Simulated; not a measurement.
# BaTiO3: Cu on a Ba site, part 3 of 4

Aim: put Cu on a Ba site into a supercell of BaTiO3, relax it, and see where its spin, its levels and any extra charge sit.

DFT PBE, scalar-relativistic, plane waves, PAW. Earlier steps stand in the parts before.

### Step 5. Energy-resolved densities of the defect cell

input.yaml reads:

```yaml
crystal:
  lattice:
    - [8.012, 0.0, 0.0]
    - [0.0, 8.012, 0.0]
    - [0.0, 0.0, 8.012]
  atoms:
    - { symbol: Cu, position: [0.2506012069, 0.083619988, 0.2510910788], spin: 0.55 }
    - { symbol: Ba, position: [0.2494986162, 0.2535089999, 0.7503762385] }
    - { symbol: Ba, position: [0.2495100564, 0.7211603559, 0.2505135585] }
    - { symbol: Ba, position: [0.2491505333, 0.7445669586, 0.7505287261] }
    - { symbol: Ba, position: [0.749858989, 0.2537632578, 0.2505894408] }
    - { symbol: Ba, position: [0.7498235927, 0.2551292159, 0.7505535191] }
    - { symbol: Ba, position: [0.74954274, 0.7443664238, 0.2505057103] }
    - { symbol: Ba, position: [0.7495144484, 0.7411478443, 0.7506740933] }
    - { symbol: Ti, position: [-0.0073755381, -0.005094908, 0.0004142013] }
    - { symbol: Ti, position: [-0.0039467766, -0.0047394736, 0.5068951509] }
    - { symbol: Ti, position: [0.0112800688, 0.4834730011, 0.0118778952] }
    - { symbol: Ti, position: [-0.0054563742, 0.4853034805, 0.5057327672] }
    - { symbol: Ti, position: [0.4988881503, -0.0044983153, -0.0062901066] }
    - { symbol: Ti, position: [0.50267493, -0.0049961036, 0.4999258313] }
    - { symbol: Ti, position: [0.5049140606, 0.4853096166, -0.0047603611] }
    - { symbol: Ti, position: [0.4885897518, 0.4836790084, 0.4894062804] }
    - { symbol: O, position: [0.2521604202, 0.0202431585, 0.0107467765], spin: 0.1 }
    - { symbol: O, position: [0.2507466705, 0.0198026993, 0.4910714702], spin: 0.1 }
    - { symbol: O, position: [0.2460670986, 0.507804104, -0.004081809] }
    - { symbol: O, position: [0.2541476116, 0.5080131282, 0.5054091623] }
    - { symbol: O, position: [0.7520757898, 0.0058390962, 0.0047235869] }
    - { symbol: O, position: [0.7504055719, 0.006027393, 0.4969775784] }
    - { symbol: O, position: [0.7449086227, 0.5098994085, 0.0007115826] }
    - { symbol: O, position: [0.7552056418, 0.509679402, 0.5005196078] }
    - { symbol: O, position: [-0.0071690552, 0.2592411213, -0.0084197833] }
    - { symbol: O, position: [-0.0059323526, 0.2590806415, 0.5056353135] }
    - { symbol: O, position: [0.0018487832, 0.7672006136, 0.000879964] }
    - { symbol: O, position: [0.0037621439, 0.7674193649, 0.4958495221] }
    - { symbol: O, position: [0.5072022589, 0.2590347889, -0.0043150288] }
    - { symbol: O, position: [0.5080486154, 0.2593127307, 0.5098836882] }
    - { symbol: O, position: [0.4967251053, 0.767592605, 0.0055697922] }
    - { symbol: O, position: [0.4990537737, 0.7672482052, 0.5006243645] }
    - { symbol: O, position: [0.0105474784, 0.0199332284, 0.2482911334], spin: 0.1 }
    - { symbol: O, position: [0.0043997013, 0.0058426032, 0.7484155074] }
    - { symbol: O, position: [-0.0046972336, 0.5077234896, 0.245835262] }
    - { symbol: O, position: [-7.03307e-05, 0.5095173447, 0.7447972638] }
    - { symbol: O, position: [0.4913821676, 0.0198936164, 0.2536669952], spin: 0.1 }
    - { symbol: O, position: [0.4963271821, 0.0059209607, 0.7532479861] }
    - { symbol: O, position: [0.5044862901, 0.507724112, 0.2554875223] }
    - { symbol: O, position: [0.4997925481, 0.5096151126, 0.7566254905] }
magnetization:
  spin_polarized: true
basis:
  ecutwfc: 420
  fft_grid_basis: typed
kpoints:
  mp_grid: { grid: [2, 2, 2] }
hamiltonian:
  xc: pbe
  pseudopotentials: { kind: paw }
scf:
  occupations: { method: gaussian, width: 0.05 }
  n_extra_bands: 15
output:
  forces: true
  stress: false
  eigenvalues: true
  bader: false
  write_density: false
  volumetric_format: npy
  populations: true
  band_densities:
    - { e_range: [-1.01, -0.4] }
    - { e_range: [0.4, 1.01] }
    - { e_range: [0.38, 0.57] }
    - { e_range: [-0.65, -0.38] }
  dos:
    e_range: [-30, 8]
    de: 0.02
    method: { smearing: { sigma: 0.03, scheme: gaussian } }
    projected: { site_lists: { Ba: [Ba], Cu: [Cu], O: [O], Ti: [Ti] } }
checkpoint:
  read: start.run
  write: ck
  compress: false
  write_wavefunctions: false
  write_every: 100000
```

The run is started by

```sh
$ dft run input.yaml --threads 4 --pin off --max-ram 10240MiB --backend cpu --events-out ev --progress --plain --runs-dir out
```

Log, shortened:

```text
Warning: the band count 180 (scf.n_extra_bands) hosts the net moment |M| = 0.9500 μB (N_el = 329) but caps the reachable moment at 2·n_bands − N_el = 31.0000 μB, below the 205 bands that the automatic rule leaves for it — a moment growing past the seed, or the majority channel's smearing [...]
Warning: checkpoint.read: spin seed differs: saved 116817a9a5d8…, current 8e53e2c26375…; the loaded state replaces the seed-built initial guess (but the starting_ns of a DFT+U solve that opens without the state's occupation matrices), so the run may converge into the producing seed's [...]
Warning: RAYON_NUM_THREADS=4 ignored (pool sized by the plan → 4); use --threads N
[...]
    30      O      6.8441     0.0015
    31      O      6.8384     0.0017
    32      O      6.8626     0.1287
    33      O      6.8581     0.0021
    34      O      6.8553     0.0008
    35      O      6.9100     0.0002
    36      O      6.8595     0.1324
    37      O      6.8549     0.0027
    38      O      6.8556     0.0007
    39      O      6.9078     0.0002
  spilling = 0.008201 (of n_electrons = 329.000000)
--- Band densities, each state counted as filled ---
  window                                       electrons  max residual (eV)  cut levels
  e_range: [-1.01, -0.4]             1.250000 + 0.375000             3.6e-6           0
  e_range: [0.4, 1.01]               0.250000 + 1.250000             2.2e-6           0
  e_range: [0.38, 0.57]              0.000000 + 1.000000             2.2e-6           0
  e_range: [-0.65, -0.38]            1.000000 + 0.000000             3.6e-6           0
```

Run time: 4.1 min. Hardware: 4 threads of Arm Neoverse N1, shared host; peak memory 2.9 GiB.

A state near the Fermi level.

The state is localised: about 95 % lies on the atoms within 3.2 Å of the site, which are 30 % of all atoms; mostly on one Cu atom 1.3 Å from the site (55 %) and four O atoms 2.7 Å from the site (40 % together).
Its character is Cu 3d (50 %) and O 2p (45 %).
The window holds 1 spin-orbital, empty, all of one spin.
The perfect supercell's gap is 1.8 eV at this level.

(Continued in part 4 of 4.)
